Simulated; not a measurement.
# ClH5OSiSn: single points with varied inputs

Aim: run ClH5OSiSn under a spread of inputs, and see what each costs and gives.

Computed with an electronic-structure code, Gaussian basis. Level: the settings change from run to run.

### 1 The geometry

The structure was relaxed beforehand with PBE0-D4 in a triple-zeta def2 set. Sn takes a core potential in def2 sets; no spin-orbit term is included.

9 atoms, charge 0, spin multiplicity 1.

Atoms are counted from 1 here; the program's logs count them from 0.

Bond lengths: Si1–O2 1.637 Å, Si1–H5 1.488 Å, Si1–H6 1.485 Å, Si1–H7 1.489 Å, O2–Sn3 1.943 Å, Sn3–Cl4 2.324 Å, Sn3–H8 1.695 Å, Sn3–H9 1.696 Å. Angles: O2–Si1–H5 111.3°, O2–Si1–H6 107.7°, O2–Si1–H7 111.2°, H5–Si1–H6 109.2°, H5–Si1–H7 108.4°, H6–Si1–H7 109.1°, Si1–O2–Sn3 136.7°, O2–Sn3–Cl4 105.7°, O2–Sn3–H8 106.9°, O2–Sn3–H9 107.9°, Cl4–Sn3–H8 108.5°, Cl4–Sn3–H9 108.1°, H8–Sn3–H9 119.0°.

### 2 B2PLYP/def2-TZVPP

This run has charge -1, multiplicity 2, a point charge of 0.50 e beside it.

The input, in.yaml:

```yaml
crystal:
  periodic: [false, false, false]
  atoms:
    - {symbol: Si, position_ang: [-0.219682, 1.578693, -0.338424]}
    - {symbol: O, position_ang: [-0.352284, 0.284665, 0.654883]}
    - {symbol: Sn, position_ang: [0.156700, -1.590339, 0.610454]}
    - {symbol: Cl, position_ang: [0.738050, -2.030968, -1.595622]}
    - {symbol: H, position_ang: [-1.069563, 1.419116, -1.549077]}
    - {symbol: H, position_ang: [-0.667886, 2.776519, 0.417228]}
    - {symbol: H, position_ang: [1.189289, 1.778680, -0.776997]}
    - {symbol: H, position_ang: [-1.230010, -2.487109, 0.991344]}
    - {symbol: H, position_ang: [1.543786, -1.775456, 1.569011]}
basis:
  gaussian: {orbitals: def2-TZVPP, point_charges: [{charge: 0.50, position_ang: [6.162, 0.558, -0.905]}]}
total_charge: -1
magnetization: {spin_polarized: true, initial_magnetization: 1}
hamiltonian: {xc: {name: B2PLYP}}
```

The run is started by

```
$ dft run in.yaml --threads 4 --pin off --events-out ev --progress --plain --max-ram 10444MiB
```

Output:

```text
Functional definition: B2PLYP
  name "B2PLYP"
  cite "Grimme, J. Chem. Phys. 124, 034108 (2006) doi:10.1063/1.2148954"
  cite "Becke, Phys. Rev. A 38, 3098 (1988) doi:10.1103/PhysRevA.38.3098"
  cite "Lee, Yang & Parr, Phys. Rev. B 37, 785 (1988) doi:10.1103/PhysRevB.37.785"
  parameter a = 0.53
  parameter c = 0.27
  exchange = (1 - a)*b88_x + a*exact_x
  correlation = (1 - c)*lyp_c + c*(mp2_os + mp2_ss)
1531 factors; integrals over basis functions are off by at most 1.0e-3 eV
mean field evaluation 1: about -28340.3896 eV, gradient 2.3e1 eV
mean field evaluation 2: about -28340.5584 eV, gradient 2.3e1 eV
mean field evaluation 4: about -28342.5222 eV, gradient 3.4e0 eV
mean field evaluation 8: about -28342.6150 eV, gradient 2.5e-1 eV
mean field evaluation 16: about -28342.6331 eV, gradient 8.1e-2 eV
mean field evaluation 32: about -28342.6375 eV, gradient 7.9e-4 eV
mean field evaluation 64: about -28342.6375 eV, gradient 6.4e-2 eV
mean field -28342.63747821 eV, -1041.5727159944 hartree, gradient 1.9e-6 eV, S^2 0.753123; 4 other end points of the search recorded, 0 dependent functions left out
15 core orbitals not correlated: weight in the atoms' cores, before any rotation towards them, 1.000 or more for the frozen orbitals, at most 0.000 for the correlated occupied ones
reference -28342.63767452 eV, -1041.5727232090 hartree; 19, 18 occupied and 201, 202 virtual orbitals, 1531 factors
second order -30.14551393 eV of doubles, -0.00000000 eV of singles
Total energy: -28350.77696329 eV, -1041.8718365539 hartree
```

Run time: 16 s. Hardware: 4 threads of INTEL XEON PLATINUM 8581C at 2.30GHz, shared host; peak memory 0.95 GiB.

⟨S²⟩ 0.753.

### 3 r2SCAN/def2-TZVP

Set apart from the defaults: atoms shaken by 0.03 Å, finite nuclei.

The input, in.yaml:

```yaml
crystal:
  periodic: [false, false, false]
  atoms:
    - {symbol: Si, position_ang: [-0.229013, 1.593905, -0.335300]}
    - {symbol: O, position_ang: [-0.351701, 0.289965, 0.616261]}
    - {symbol: Sn, position_ang: [0.144335, -1.533108, 0.638218]}
    - {symbol: Cl, position_ang: [0.801637, -2.024633, -1.581452]}
    - {symbol: H, position_ang: [-1.081225, 1.397851, -1.539110]}
    - {symbol: H, position_ang: [-0.658663, 2.763648, 0.383543]}
    - {symbol: H, position_ang: [1.229368, 1.740577, -0.808770]}
    - {symbol: H, position_ang: [-1.208839, -2.444639, 0.972416]}
    - {symbol: H, position_ang: [1.621180, -1.752594, 1.573171]}
basis:
  gaussian: {orbitals: def2-TZVP, nuclear_model: gaussian}
hamiltonian: {xc: {name: r2SCAN}}
output: {forces: true}
```

The command is unchanged.

Output, cut to the lines that bear on the results:

```text
Functional definition: r2SCAN
  name "r2SCAN"
  cite "Furness, Kaplan, Ning, Perdew & Sun, J. Phys. Chem. Lett. 11, 8208 (2020) doi:10.1021/acs.jpclett.0c02405"
  cite "Furness, Kaplan, Ning, Perdew & Sun, J. Phys. Chem. Lett. 11, 9248 (2020) doi:10.1021/acs.jpclett.0c03077"
  parent r2scan
[...]
1267 factors; their error is unknown
[...]
mean field -28363.66213021 eV, -1042.3453577045 hartree, gradient 2.5e-5 eV, S^2 0.000000; 0 other end points of the search recorded, 0 dependent functions left out
[...]
reference -28363.66214574 eV, -1042.3453582751 hartree; 33, 33 occupied and 152, 152 virtual orbitals, 1267 factors
Total energy: -28363.66214574 eV, -1042.3453582751 hartree
Atom 0 at    -0.229013     1.593905    -0.335300 Å, force     1.087693    -0.381638    -1.309055 eV/Å
Atom 1 at    -0.351701     0.289965     0.616261 Å, force    -0.456758     0.796270     0.595416 eV/Å
Atom 2 at     0.144335    -1.533108     0.638218 Å, force     1.616326    -1.342393    -0.186843 eV/Å
Atom 3 at     0.801637    -2.024633    -1.581452 Å, force    -0.151252     0.090753     0.335133 eV/Å
Atom 4 at    -1.081225     1.397851    -1.539110 Å, force     0.003369     0.128119    -0.002209 eV/Å
Atom 5 at    -0.658663     2.763648     0.383543 Å, force    -0.216189     0.693253     0.474538 eV/Å
Atom 6 at     1.229368     1.740577    -0.808770 Å, force    -0.772746     0.072875     0.267034 eV/Å
Atom 7 at    -1.208839    -2.444639     0.972416 Å, force    -0.377218    -0.215860     0.150856 eV/Å
Atom 8 at     1.621180    -1.752594     1.573171 Å, force    -0.733226     0.158621    -0.324868 eV/Å
Dipole moment:    -0.117966    -0.145937     0.516148 e Å
```

Run time: 2 s. Hardware: 4 threads of INTEL XEON PLATINUM 8581C at 2.30GHz, shared host.

Largest force 2.109 eV/Å, dipole 2.64 D.

### 4 B3LYP5/def2-SVP

Set apart from the defaults: multiplicity 3, atoms shaken by 0.03 Å.

The input, in.yaml:

```yaml
crystal:
  periodic: [false, false, false]
  atoms:
    - {symbol: Si, position_ang: [-0.216097, 1.599043, -0.343478]}
    - {symbol: O, position_ang: [-0.343915, 0.282364, 0.600560]}
    - {symbol: Sn, position_ang: [0.142523, -1.588712, 0.632667]}
    - {symbol: Cl, position_ang: [0.785060, -2.042312, -1.579582]}
    - {symbol: H, position_ang: [-1.069178, 1.437467, -1.516243]}
    - {symbol: H, position_ang: [-0.657943, 2.783102, 0.398135]}
    - {symbol: H, position_ang: [1.203127, 1.762342, -0.747812]}
    - {symbol: H, position_ang: [-1.205827, -2.495293, 1.016357]}
    - {symbol: H, position_ang: [1.513096, -1.765433, 1.563283]}
basis:
  gaussian: {orbitals: def2-SVP}
magnetization: {spin_polarized: true, initial_magnetization: 2}
hamiltonian: {xc: {name: B3LYP5}}
output: {forces: true}
```

Launched as before.

Output, cut to the lines that bear on the results:

```text
Functional definition: B3LYP5
  name "B3LYP5"
  cite "Stephens, Devlin, Chabalowski & Frisch, J. Phys. Chem. 98, 11623 (1994) doi:10.1021/j100096a001"
  cite "Becke, Phys. Rev. A 38, 3098 (1988) doi:10.1103/PhysRevA.38.3098"
  cite "Lee, Yang & Parr, Phys. Rev. B 37, 785 (1988) doi:10.1103/PhysRevB.37.785"
  cite "Vosko, Wilk & Nusair, Can. J. Phys. 58, 1200 (1980) doi:10.1139/p80-159"
[...]
1047 factors; integrals over basis functions are off by at most 1.1e-3 eV
[...]
mean field -28344.27117181 eV, -1041.6327531271 hartree, gradient 6.7e-7 eV, S^2 2.010785; 9 other end points of the search recorded, 0 dependent functions left out
[...]
reference -28344.27146192 eV, -1041.6327637883 hartree; 34, 32 occupied and 67, 69 virtual orbitals, 1047 factors
Total energy: -28344.27146192 eV, -1041.6327637883 hartree
Atom 0 at    -0.216097     1.599043    -0.343478 Å, force     0.176819     1.015929    -0.137509 eV/Å
Atom 1 at    -0.343915     0.282364     0.600560 Å, force    -1.045724     2.295482     1.474289 eV/Å
Atom 2 at     0.142523    -1.588712     0.632667 Å, force    -0.085115    -0.698532    -0.427264 eV/Å
Atom 3 at     0.785060    -2.042312    -1.579582 Å, force     1.223432    -1.057347    -3.675356 eV/Å
Atom 4 at    -1.069178     1.437467    -1.516243 Å, force    -0.317021    -0.090732    -0.688291 eV/Å
Atom 5 at    -0.657943     2.783102     0.398135 Å, force    -0.082944     0.476587     0.157206 eV/Å
Atom 6 at     1.203127     1.762342    -0.747812 Å, force     0.237430     0.023971    -0.194374 eV/Å
Atom 7 at    -1.205827    -2.495293     1.016357 Å, force    -1.879552    -1.477262     1.398279 eV/Å
Atom 8 at     1.513096    -1.765433     1.563283 Å, force     1.772676    -0.488096     2.093019 eV/Å
Dipole moment:    -0.006635     0.018223     0.220747 e Å
```

It took 6.5 s on 4 threads of INTEL XEON PLATINUM 8581C at 2.30GHz, shared host.

Largest force 4.015 eV/Å, dipole 1.06 D, ⟨S²⟩ 2.011.

### 5 B3LYP5/def2-SVP

This run has finite nuclei, the search for lower states set to off.

The input, in.yaml:

```yaml
crystal:
  periodic: [false, false, false]
  atoms:
    - {symbol: Si, position_ang: [-0.219682, 1.578693, -0.338424]}
    - {symbol: O, position_ang: [-0.352284, 0.284665, 0.654883]}
    - {symbol: Sn, position_ang: [0.156700, -1.590339, 0.610454]}
    - {symbol: Cl, position_ang: [0.738050, -2.030968, -1.595622]}
    - {symbol: H, position_ang: [-1.069563, 1.419116, -1.549077]}
    - {symbol: H, position_ang: [-0.667886, 2.776519, 0.417228]}
    - {symbol: H, position_ang: [1.189289, 1.778680, -0.776997]}
    - {symbol: H, position_ang: [-1.230010, -2.487109, 0.991344]}
    - {symbol: H, position_ang: [1.543786, -1.775456, 1.569011]}
basis:
  gaussian: {orbitals: def2-SVP, nuclear_model: gaussian}
hamiltonian: {xc: {name: B3LYP5}}
scf: {lower_state_search: off}
output: {forces: true}
```

Same command.

Output, cut to the lines that bear on the results:

```text
Functional definition: B3LYP5
  name "B3LYP5"
  cite "Stephens, Devlin, Chabalowski & Frisch, J. Phys. Chem. 98, 11623 (1994) doi:10.1021/j100096a001"
  cite "Becke, Phys. Rev. A 38, 3098 (1988) doi:10.1103/PhysRevA.38.3098"
  cite "Lee, Yang & Parr, Phys. Rev. B 37, 785 (1988) doi:10.1103/PhysRevB.37.785"
  cite "Vosko, Wilk & Nusair, Can. J. Phys. 58, 1200 (1980) doi:10.1139/p80-159"
[...]
1047 factors; integrals over basis functions are off by at most 1.1e-3 eV
[...]
mean field -28350.13826898 eV, -1041.8483649711 hartree, gradient 2.0e-6 eV, S^2 0.000000; 0 other end points of the search recorded, 0 dependent functions left out
[...]
reference -28350.13856333 eV, -1041.8483757883 hartree; 33, 33 occupied and 68, 68 virtual orbitals, 1047 factors
Total energy: -28350.13856333 eV, -1041.8483757883 hartree
Atom 0 at    -0.219682     1.578693    -0.338424 Å, force     0.016180     0.655787    -0.403305 eV/Å
Atom 1 at    -0.352284     0.284665     0.654883 Å, force    -0.263781     0.106886     0.515773 eV/Å
Atom 2 at     0.156700    -1.590339     0.610454 Å, force     0.043017    -0.656552     0.517265 eV/Å
Atom 3 at     0.738050    -2.030968    -1.595622 Å, force     0.189343    -0.154076    -0.698597 eV/Å
Atom 4 at    -1.069563     1.419116    -1.549077 Å, force    -0.066579     0.024850    -0.110699 eV/Å
Atom 5 at    -0.667886     2.776519     0.417228 Å, force    -0.026420     0.116060     0.022174 eV/Å
Atom 6 at     1.189289     1.778680    -0.776997 Å, force     0.111505     0.051328    -0.050317 eV/Å
Atom 7 at    -1.230010    -2.487109     0.991344 Å, force    -0.171314    -0.115297     0.069048 eV/Å
Atom 8 at     1.543786    -1.775456     1.569011 Å, force     0.168050    -0.028987     0.138658 eV/Å
Dipole moment:     0.003502    -0.277211     0.373427 e Å
Checks for a lower state left out: stability, starts, cluster_reference, orbital_swaps, neighbouring_geometries, increment
```

Wall time 0.75 s (4 threads of INTEL XEON PLATINUM 8581C at 2.30GHz, shared host).

Largest force 0.837 eV/Å, dipole 2.23 D.

### 6 r2SCAN50/def2-TZVPD

Set apart from the defaults: atoms shaken by 0.15 Å, a point charge of -1.00 e beside it, high accuracy, the search for lower states set to off.

The input, in.yaml:

```yaml
crystal:
  periodic: [false, false, false]
  atoms:
    - {symbol: Si, position_ang: [-0.046587, 1.543087, -0.479313]}
    - {symbol: O, position_ang: [-0.259641, 0.310938, 0.766913]}
    - {symbol: Sn, position_ang: [0.303171, -1.403103, 0.666538]}
    - {symbol: Cl, position_ang: [0.733534, -2.035883, -1.761176]}
    - {symbol: H, position_ang: [-1.075187, 1.280324, -1.649767]}
    - {symbol: H, position_ang: [-0.919963, 2.582770, 0.118295]}
    - {symbol: H, position_ang: [1.151883, 1.759942, -0.790890]}
    - {symbol: H, position_ang: [-1.133201, -2.381827, 1.040650]}
    - {symbol: H, position_ang: [1.454779, -1.900830, 1.516056]}
basis:
  gaussian: {orbitals: def2-TZVPD, point_charges: [{charge: -1.00, position_ang: [5.738, 0.215, 0.891]}]}
hamiltonian: {xc: {name: r2SCAN50}}
accuracy: high
scf: {lower_state_search: off}
```

The command is unchanged.

Output, cut to the lines that bear on the results:

```text
Functional definition: r2SCAN50
  name "r2SCAN50"
  cite "Bursch, Neugebauer, Ehlert & Grimme, J. Chem. Phys. 156, 134105 (2022) doi:10.1063/5.0086040"
  cite "Furness, Kaplan, Ning, Perdew & Sun, J. Phys. Chem. Lett. 11, 8208 (2020) doi:10.1021/acs.jpclett.0c02405"
  cite "Furness, Kaplan, Ning, Perdew & Sun, J. Phys. Chem. Lett. 11, 9248 (2020) doi:10.1021/acs.jpclett.0c03077"
  parent r2scan
[...]
3983 factors; integrals over basis functions are off by at most 4.1e-9 eV
[...]
mean field -28359.48195398 eV, -1042.1917390616 hartree, gradient 3.2e-8 eV, S^2 0.000000; 0 other end points of the search recorded, 0 dependent functions left out
reference -28359.48195501 eV, -1042.1917390992 hartree; 33, 33 occupied and 197, 197 virtual orbitals, 3983 factors
Total energy: -28359.48195501 eV, -1042.1917390992 hartree
Checks for a lower state left out: stability, starts, cluster_reference, orbital_swaps, neighbouring_geometries, increment
```

Run time: 9 s. Hardware: 4 threads of INTEL XEON PLATINUM 8581C at 2.30GHz, shared host; peak memory 1.5 GiB.

(Continued in part 2 of 2.)

Hardware for the timed runs behind this: 4 threads of Intel Xeon Platinum 8581C. The machines were shared, and the program was a development build.
